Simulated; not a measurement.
# Ta7Co6: a trial structure relaxed

Where does Ta7Co6 go from the start given, structure listed in a database for this formula (R-3m, No. 166)?

Program: an electronic-structure code. Level of theory: DFT PBE, scalar-relativistic, plane waves, PAW. These are calculated values, not measurements.

**1. Starting point**

The structure is trigonal, space group R-3m (No. 166). The conventional cell has a = 4.952 Å, b = 4.952 Å, c = 26.175 Å, α = 90.00°, β = 90.00°, γ = 120.00°. Ta (site symmetry -3m) has 6 Co at 2.50 Å and 6 Ta at 2.88 Å as nearest neighbours. Ta (site symmetry 3m) has 6 Co at 2.71 to 2.76 Å and 3 Ta at 2.86 Å as nearest neighbours. Around Ta (site symmetry 3m) lie 9 Co at 2.74 to 3.01 Å and 7 Ta at 2.75 to 2.93 Å. Ta (site symmetry 3m) has 2 Ta at 2.57 to 2.75 Å and 6 Co at 2.69 Å as nearest neighbours. Around Co (site symmetry m) lie 4 Co at 2.42 to 2.53 Å and 6 Ta at 2.50 to 2.76 Å.

Coordinates:

```
CELL_PARAMETERS angstrom
2.47608 1.42956 8.72497
-2.47608 1.42956 8.72497
0.00000 -2.85913 8.72497
ATOMIC_POSITIONS crystal
Ta 0.00000 0.00000 0.00000
Ta 0.83316 0.83316 0.83316
Ta 0.16684 0.16684 0.16684
Ta 0.65430 0.65430 0.65430
Ta 0.34570 0.34570 0.34570
Ta 0.54914 0.54914 0.54914
Ta 0.45086 0.45086 0.45086
Co 0.41870 0.90701 0.90701
Co 0.90701 0.90701 0.41870
Co 0.90701 0.41870 0.90701
Co 0.58130 0.09299 0.09299
Co 0.09299 0.09299 0.58130
Co 0.09299 0.58130 0.09299
```

**2. A first look at the start**

input.yaml

```yaml
crystal:
  lattice:
    - [2.4760790798, 1.4295649232, 8.724974]
    - [-2.4760790798, 1.4295649232, 8.724974]
    - [0.0, -2.8591298465, 8.724974]
  atoms:
    - { symbol: Ta, position: [0.0, 0.0, 0.0] }
    - { symbol: Ta, position: [0.83316433, 0.83316433, 0.83316433] }
    - { symbol: Ta, position: [0.16683567, 0.16683567, 0.16683567] }
    - { symbol: Ta, position: [0.65430233, 0.65430233, 0.65430233] }
    - { symbol: Ta, position: [0.34569767, 0.34569767, 0.34569767] }
    - { symbol: Ta, position: [0.549139, 0.549139, 0.549139] }
    - { symbol: Ta, position: [0.450861, 0.450861, 0.450861] }
    - { symbol: Co, position: [0.418697, 0.907011, 0.907011], spin: 3.0 }
    - { symbol: Co, position: [0.907011, 0.907011, 0.418697], spin: 3.0 }
    - { symbol: Co, position: [0.907011, 0.418697, 0.907011], spin: 3.0 }
    - { symbol: Co, position: [0.581303, 0.092989, 0.092989], spin: 3.0 }
    - { symbol: Co, position: [0.092989, 0.092989, 0.581303], spin: 3.0 }
    - { symbol: Co, position: [0.092989, 0.581303, 0.092989], spin: 3.0 }
basis:
  ecutwfc: 420
kpoints:
  mp_grid: { grid: [6, 6, 6] }
hamiltonian:
  xc: pbe
scf:
  occupations: { method: gaussian, width: 0.1 }
  lower_state_search: "off"
output:
  forces: true
  stress: true
  eigenvalues: true
  populations: true
magnetization:
  spin_polarized: true
```

Started as:

```console
$ dft run input.yaml --threads 4 --pin off --max-ram 10240MiB --backend cpu --events-out ev --progress --plain --runs-dir out
```

Output (excerpt; [...] marks lines left out):

```text
[...]
SCF converged after 21 iterations
Magnetization: -0.0000 μB (96.5000 up, 96.5000 down)
Absolute magnetization: 0.0001 μB (∫|ρ↑−ρ↓|, with the PAW one-centre terms)
Spin contamination: 0.0000 ħ² per cell (⟨S²⟩ above its minimum at these occupations)
[...]
Free energy (F): -100286.109393 eV
[...]
E sigma→0 (E₀):  -100286.071943 eV
Entropy (-TS):   -0.074900 eV (-5.762 meV/atom)
Fermi energy:    19.501671 eV
[...]
--- Forces (eV/Å), atoms counted from 1 ---
  atom   1  Ta     0.00000000    -0.00000000     0.00000000
  atom   2  Ta     0.00000000    -0.00000000     0.11853810
  atom   3  Ta     0.00000000     0.00000000    -0.11853810
  atom   4  Ta     0.00000000     0.00000000    -0.28468867
  atom   5  Ta     0.00000000    -0.00000000     0.28468867
  atom   6  Ta    -0.00000000    -0.00000000     0.56278991
  atom   7  Ta    -0.00000000     0.00000000    -0.56278991
  atom   8  Co    -0.03074135    -0.01774852     0.15690023
[...]
--- Stress (GPa, compression-positive) ---
        1.590176       0.000000       0.000000
        0.000000       1.590176      -0.000000
        0.000000      -0.000000       1.949724
  P = ⅓ Tr σ = 1.7100 GPa (17.100 kbar)
--- Band table (eV; the first three rows and the last of 64) ---
[...]
--- Löwdin populations: 13 sites ---
  site symbol       q [e]    m [muB]
     0     Ta     13.0991    -0.0000
     1     Ta     12.9116    -0.0000
     2     Ta     12.9116    -0.0000
     3     Ta     12.9368     0.0000
     4     Ta     12.9368     0.0000
     5     Ta     12.9636     0.0000
     6     Ta     12.9636     0.0000
     7     Co     16.7246    -0.0000
     8     Co     16.7246    -0.0000
     9     Co     16.7246    -0.0000
    10     Co     16.7246    -0.0000
    11     Co     16.7246    -0.0000
    12     Co     16.7246    -0.0000
  spilling = 0.009998 (of n_electrons = 193.000000)
```

It took 54 s on 4 threads of Arm Neoverse V1, shared host; peak memory 1.5 GiB.

Per atom:

```
atom  Löwdin electrons
 Ta1             13.10
 Ta2             12.91
 Ta3             12.91
 Ta4             12.94
 Ta5             12.94
 Ta6             12.96
 Ta7             12.96
 Co8             16.72
 Co9             16.72
Co10             16.72
Co11             16.72
Co12             16.72
Co13             16.72
```

The Löwdin counts miss 1.93 of the 193 electrons, which the atomic orbitals do not span, so they are no charges.

The probe gives pressure 1.7 GPa, largest force 0.56 eV/Å, gap on this mesh none (metal). With stress or forces this large, a rough relaxation on a coarse mesh goes ahead of the careful one.

**3. Rough relaxation on the coarse mesh**

input.yaml

```yaml
crystal:
  lattice:
    - [2.4760790798, 1.4295649232, 8.724974]
    - [-2.4760790798, 1.4295649232, 8.724974]
    - [0.0, -2.8591298465, 8.724974]
  atoms:
    - { symbol: Ta, position: [0.0, 0.0, 0.0] }
    - { symbol: Ta, position: [0.83316433, 0.83316433, 0.83316433] }
    - { symbol: Ta, position: [0.16683567, 0.16683567, 0.16683567] }
    - { symbol: Ta, position: [0.65430233, 0.65430233, 0.65430233] }
    - { symbol: Ta, position: [0.34569767, 0.34569767, 0.34569767] }
    - { symbol: Ta, position: [0.549139, 0.549139, 0.549139] }
    - { symbol: Ta, position: [0.450861, 0.450861, 0.450861] }
    - { symbol: Co, position: [0.418697, 0.907011, 0.907011] }
    - { symbol: Co, position: [0.907011, 0.907011, 0.418697] }
    - { symbol: Co, position: [0.907011, 0.418697, 0.907011] }
    - { symbol: Co, position: [0.581303, 0.092989, 0.092989] }
    - { symbol: Co, position: [0.092989, 0.092989, 0.581303] }
    - { symbol: Co, position: [0.092989, 0.581303, 0.092989] }
basis:
  ecutwfc: 420
kpoints:
  mp_grid: { grid: [6, 6, 6] }
hamiltonian:
  xc: pbe
scf:
  occupations: { method: gaussian, width: 0.1 }
  lower_state_search: "off"
output:
  forces: true
  stress: true
  eigenvalues: true
relax:
  adjacent_minimum: "off"
  f_tol: 0.04
  max_steps: 70
  cell: { stress_tol: 0.4 }
```

Started as:

```console
$ dft run input.yaml --threads 4 --pin off --max-ram 10240MiB --backend cpu --events-out ev --progress --plain --runs-dir out
```

Output:

```text
Warning: RAYON_NUM_THREADS=4 ignored (pool sized by the plan → 4); use --threads N
basis.fft_grid_basis auto: the FFT boxes are laid along the combinations [[1, 0, -1], [0, 1, -1], [0, 0, 1]] of the cell's own vectors, 4.952, 4.952 and 9.181 Å long. The dense box has 36×36×64 points. Along the cell's own vectors, as sized, it would have 64×64×64, 3.16 times as many. Of the 12 symmetry operations that the crystal satisfies within crystal.symmetry.tolerance (time reversal apart; of a slab, those that keep its plane) the dense box along the cell's own vectors carries 12, and the one as laid loses 8 of those. basis.fft_grid_basis: typed keeps the cell's own vectors: state it where this run's energies or levels are differenced outside the engine with another run's, or held beside a run that keeps those vectors.
Engine: dft, aarch64-unknown-linux-gnu
Pseudopotentials: kind: paw
Pseudopotential: Ta, paw, valence charge 13, recommended cutoff 420 eV (normal), Ta.paw
Pseudopotential: Co, paw, valence charge 17, recommended cutoff 420 eV (normal), Co.paw
Functional definition: PBE
  parameter kappa = 0.804
  parameter beta = 0.06672455060314922
  exchange = pbe_x(kappa = kappa, mu = beta*pi^2/3)
  correlation = pbe_c(beta = beta)
Crystal: 13 atoms, lattice volume = 185.304 Å³
Basis set: ecut = 420 eV, 3641 PW (Γ), FFT grids on a1−a3, a2−a3, a3, exchange–correlation on 72×72×128 points (8 copies of the dense FFT grid, shifted against one another)
Bands: 116, of which v1, the nominal top of the filled ones, is band 97 counted from 1 (96 counted from 0)
Symmetry: 12 space group operations
Space group: R-3m (ITA 166), of the structure as read, at distance tolerance 5.7e-5 Å
k-points: 32 of 216
Non-local potential: Ta, projectors of the file, l = 0: 3, l = 1: 2, l = 2: 2, l = 3: 1
Non-local potential: Co, projectors of the file, l = 0: 3, l = 1: 2, l = 2: 3, l = 3: 1
PAW form: soft (Blöchl's): semilocal exchange-correlation on the pseudo side does not see the compensation charge
PAW one-centre angular grid: Ta, 590 points (default); XC on 64 Gauss nodes
PAW one-centre angular grid: Co, 590 points (default); XC on 64 Gauss nodes
Initial density: superposition of atomic densities (neutral atoms: chi_scale 0, normalization atom), corrected by the library's trained network
Initial wavefunctions: pseudopotential atomic-orbital guess
Functional: x = pbe(κ = 0.804, μ = 0.2195149727645171), c = pbe(β = 0.06672455060314922)
SCF iter   1: F=—  HF=-100286.117286 eV  |F-HF|=—  |Δ(HF+E_count)|=         —  Δρ=7.55e-3  dr2=1.37e-1  ethr=1.77e-3  ⟨swp⟩=5.0  Hψ=12393  notcnv=0
preconditioner: auto → Kerker (q_TF=auto, 2.747 Å⁻¹)  [metal: Δε(μ)=0.007 eV  Ē_g=4.247 eV  σ=0.100 eV  W_gap=0.04  n_scr=60 (ndim 8)  ℏωp=25.7 eV  f_vac=0.000  D(μ)=15.05/eV (n_scr^D=154)]
SCF iter   2: F=—  HF=-100286.112033 eV  |F-HF|=—  |Δ(HF+E_count)|=   5.25e-3  Δρ=3.69e-3  dr2=4.32e-2  ethr=7.09e-5  ⟨swp⟩=1.7  Hψ=4366  notcnv=0
SCF iter   3: F=—  HF=-100286.109638 eV  |F-HF|=—  |Δ(HF+E_count)|=   2.40e-3  Δρ=4.71e-4  dr2=7.63e-4  ethr=2.24e-5  ⟨swp⟩=1.6  Hψ=3499  notcnv=0
SCF iter   4: F=—  HF=-100286.109641 eV  |F-HF|=—  |Δ(HF+E_count)|=   3.35e-6  Δρ=1.99e-4  dr2=4.95e-5  ethr=3.95e-7  ⟨swp⟩=2.2  Hψ=4451  notcnv=0
SCF iter   5: F=—  HF=-100286.109393 eV  |F-HF|=—  |Δ(HF+E_count)|=   2.49e-4  Δρ=5.97e-5  dr2=3.83e-6  ethr=2.57e-8  ⟨swp⟩=2.2  Hψ=5035  notcnv=0
SCF iter   6: F=—  HF=-100286.109393 eV  |F-HF|=—  |Δ(HF+E_count)|=   6.47e-7  Δρ=2.04e-5  dr2=5.65e-7  ethr=1.98e-9  ⟨swp⟩=2.2  Hψ=4828  notcnv=0
SCF iter   7: F=-100286.109393 eV  HF=-100286.109393 eV  |F-HF|=2.91e-8  |Δ(HF+E_count)|=   1.56e-9  Δρ=7.37e-6  dr2=3.46e-8  ethr=5.18e-11  ⟨swp⟩=8.3  Hψ=15383  notcnv=0
SCF 1 converged in 7 iterations: F = -100286.109393 eV  dr2 = 3.46e-8
relax step   1: F+E_penalty+E_count = -100286.10939317 eV  Δ(F+E_penalty+E_count) = +0.000e0 eV  max|allowed force component| = 5.628e-1 eV/Å  Δτ_max = 0.0000 Å  P = +1.710 GPa  Ω = 185.304 Å³  (7 SCF iters, dr2 threshold 1.00e-7 eV, accepted)
[... 14 lines left out ...]
relax step   2: F+E_penalty+E_count = -100286.11315096 eV  Δ(F+E_penalty+E_count) = -3.758e-3 eV  max|allowed force component| = 6.349e-1 eV/Å  Δτ_max = 0.0394 Å  P = -1.192 GPa  Ω = 187.594 Å³  energy of the carried Pulay correction = -1.465e-3 eV  (7 SCF iters, dr2 threshold 1.30e-6 eV, accepted)
[... 11 lines left out ...]
relax step   3: F+E_penalty+E_count = -100286.13849022 eV  Δ(F+E_penalty+E_count) = -2.534e-2 eV  max|allowed force component| = 2.070e-2 eV/Å  Δτ_max = 0.0216 Å  P = -0.109 GPa  Ω = 186.679 Å³  energy of the carried Pulay correction = -8.817e-4 eV  (6 SCF iters, dr2 threshold 1.30e-6 eV, accepted)
[... 11 lines left out ...]
relax step   4: F+E_penalty+E_count = -100286.13945372 eV  Δ(F+E_penalty+E_count) = -9.635e-4 eV  max|allowed force component| = 2.062e-2 eV/Å  Δτ_max = 0.0000 Å  P = -0.102 GPa  Ω = 186.679 Å³  stress off target by 2.35e-1 GPa  SCF on the basis re-selected at this cell (its energy is not comparable with the rows above)  (6 SCF iters)
basis re-selected at this cell: Δ(F+E_penalty+E_count) = -9.635e-4 eV, ΔP = +0.008 GPa vs the last step (what re-selecting the basis moved, of the pressure what is left beyond the Pulay correction that the steps carried, after the strain that the cell walked since its last selection, with what the two solves' SCF thresholds leave and, on support functions, any second-order correction that the steps lacked; it is no measure of the basis error at this ecutwfc). This SCF's stress stands 2.35e-1 GPa from its target on what of the cell is left free (relax.cell.stress_tol is 4.00e-1 GPa) and its largest allowed force component is 2.06e-2 eV/Å (relax.f_tol is 4.00e-2 eV/Å): within both
SCF converged after 6 iterations
Free energy (F): -100286.139454 eV
Harris-Foulkes:  -100286.139454 eV  (|F-HF|=4.37e-11)
Internal energy: -100286.063976 eV  (E = F + TS)
E sigma→0 (E₀):  -100286.101715 eV
Entropy (-TS):   -0.075478 eV (-5.806 meV/atom)
Fermi energy:    19.337623 eV
--- Per-component energies (eV) ---
  E_band       = -2085.372818
  E_kinetic    = 5297.894286
  E_local      = -23922.834051  (includes V_loc(G=0)·N_el)
  E_nonlocal   = 2805.983524
  E_hartree    = 10055.740513
  E_xc         = -2490.415964
  E_vxc        = -2669.056515  (∫ρ·V_xc dr)
  E_paw        = -67857.449745  (= ΣΔE_a)
  E_vpaw       = -3708.842436  (= ΣTr[D̂ρ^β])
  E_aug_tail   = 0.001343  (compensation charges beyond the density's cutoff)
  E_ewald      = -24174.983882
  E_smearing   = -0.075478  (= −TS)
  E_closure    = 0.000000  (closes the sum)
  Σ components = -100286.139454   (vs F -100286.139454, Δ=0.00e0)
--- Forces (eV/Å), atoms counted from 1 ---
  atom   1  Ta    -0.00000000    -0.00000000     0.00000000
  atom   2  Ta     0.00000000    -0.00000000     0.00857426
  atom   3  Ta    -0.00000000     0.00000000    -0.00857426
  atom   4  Ta     0.00000000    -0.00000000     0.01994500
  atom   5  Ta     0.00000000     0.00000000    -0.01994500
  atom   6  Ta    -0.00000000     0.00000000    -0.00489286
  atom   7  Ta     0.00000000    -0.00000000     0.00489286
  atom   8  Co    -0.01469878    -0.00848634     0.02062334
  atom   9  Co     0.00000000     0.01697269     0.02062334
  atom  10  Co     0.01469878    -0.00848634     0.02062334
  atom  11  Co     0.01469878     0.00848634    -0.02062334
  atom  12  Co     0.00000000    -0.01697269    -0.02062334
  atom  13  Co    -0.01469878     0.00848634    -0.02062334
  max |Σ_I F_I| component: 1.04e-17 eV/Å
--- Stress (GPa, compression-positive) ---
       -0.235351      -0.000000      -0.000000
       -0.000000      -0.235351      -0.000000
       -0.000000      -0.000000       0.165821
  P = ⅓ Tr σ = -0.1016 GPa (-1.016 kbar)
--- Band table (eV; the first three rows and the last of 32) ---
  k-point 0: bands = ["-75.5211", "-75.5210", "-75.4913", "-75.4913", "-75.4913", "-75.4913", "-48.3143", "-48.2818", "-48.2554", "-48.2059", "-48.0874", "-48.0170", "-47.9170", "-38.9620", "-38.9608", "-38.8441", "-38.8441", "-38.8441", "-38.8441", "-38.7583", "-38.7559", "-38.7486", "-38.7486", "-38.7485", "-38.7485", "-38.7126", "-38.7126", "-38.6878", "-38.6878", "-38.6878", "-38.6878", "-15.2490", "-15.0119", "-15.0119", "-15.0092", "-15.0092", "-14.9787", "-14.9372", "-14.9372", "-14.8368", "-14.7573", "-14.7573", "-14.6997", "-14.6092", "-14.5439", "-14.5392", "-14.5392", "-14.3785", "-14.3785", "-14.2326", "-14.2326", "-14.0921", "10.7667", "13.0268", "13.2926", "14.7484", "15.2611", "15.2611", "15.3971", "15.3971", "15.5775", "15.7865", "15.9152", "16.1357", "16.1357", "16.2977", "16.5635", "16.5635", "16.8292", "16.8292", "16.9937", "17.0884", "17.0884", "17.5084", "17.6127", "17.6127", "17.7997", "17.7997", "17.9013", "17.9013", "18.2438", "18.2438", "18.4298", "18.4298", "18.4702", "18.4895", "18.4895", "18.6159", "18.6159", "18.6286", "18.6504", "18.6665", "18.8839", "18.8839", "18.9233", "18.9233", "19.1257", "19.1438", "19.8471", "19.8473", "20.2601", "20.2601", "20.4904", "20.4904", "20.5028", "20.5028", "20.7246", "20.8100", "20.9166", "20.9166", "21.3028", "21.3028", "22.4174", "22.4174", "23.1349", "23.1349"]
[... 3 lines left out ...]
--- Relaxed structure (3 steps of the walk, 3 accepted, 1 SCFs on fresh bases) ---
  F+E_penalty+E_count = -100286.13945372 eV   max|allowed force component| = 2.062e-2 eV/Å   (the final SCF, on the basis selected at the relaxed cell)
  cell:  # Å, volume = 186.6789 Å³
    - [2.4815682757220148, 1.4327341119838244, 8.750889916700816]
    - [-2.4815682757220148, 1.4327341119838244, 8.750889916700816]
    - [7.0772520376396475e-34, -2.8654682240177975, 8.750889916692605]
  atoms:
    - { symbol: Ta, position: [1.380066548114601e-20, 7.064195083624912e-21, 2.5017316522355718e-20] }
    - { symbol: Ta, position: [0.8336531170459586, 0.8336531170459586, 0.8336531170459586] }
    - { symbol: Ta, position: [0.16634688295404154, 0.16634688295404154, 0.16634688295404151] }
    - { symbol: Ta, position: [0.6538372258814213, 0.6538372258814213, 0.6538372258814213] }
    - { symbol: Ta, position: [0.3461627741185788, 0.3461627741185788, 0.34616277411857876] }
    - { symbol: Ta, position: [0.5498189935891924, 0.5498189935891924, 0.5498189935891923] }
    - { symbol: Ta, position: [0.4501810064108079, 0.4501810064108079, 0.4501810064108079] }
    - { symbol: Co, position: [0.4192334326501651, 0.907646897990543, 0.9076468979905429] }
    - { symbol: Co, position: [0.9076468979905431, 0.9076468979905431, 0.4192334326501651] }
    - { symbol: Co, position: [0.907646897990543, 0.4192334326501651, 0.9076468979905429] }
    - { symbol: Co, position: [0.580766567349835, 0.09235310200945712, 0.09235310200945707] }
    - { symbol: Co, position: [0.09235310200945707, 0.09235310200945707, 0.5807665673498349] }
    - { symbol: Co, position: [0.09235310200945712, 0.580766567349835, 0.09235310200945707] }
```

It took 48 s on 4 threads of Arm Neoverse V1, shared host; peak memory 1.1 GiB.

Step by step:

| step | E - E(step 1) (eV/cell) | largest force component (eV/Å) | pressure (GPa) | volume (Å³) |
| --- | --- | --- | --- | --- |
| 1 | 0.0000 | 0.5628 | 1.71 | 185.30 |
| 2 | -0.0038 | 0.6349 | -1.19 | 187.59 |
| 3 | -0.0291 | 0.0207 | -0.11 | 186.68 |
| 4 | -0.0301 | 0.0206 | -0.10 | 186.68 |

Step 1 is the start. Step 4 repeats the geometry before it on a plane-wave basis chosen anew for that cell, so its energy need not be comparable with the rows above.

Lengths and angles in the start's conventional setting:

|  | before | after | change |
| --- | --- | --- | --- |
| a (Å) | 4.952 | 4.963 | +0.2 % |
| b (Å) | 4.952 | 4.963 | +0.2 % |
| c (Å) | 26.175 | 26.253 | +0.3 % |
| volume (Å³/atom) | 14.25 | 14.36 | +0.7 % |
| shortest distance (Å) | 2.418 | 2.424 | +0.2 % |
| space group (0.01 Å) | R-3m | R-3m | same |

The run keeps the 12 symmetry operations of the start, so it could not have lowered the symmetry.

(Continued in part 2 of 2.)
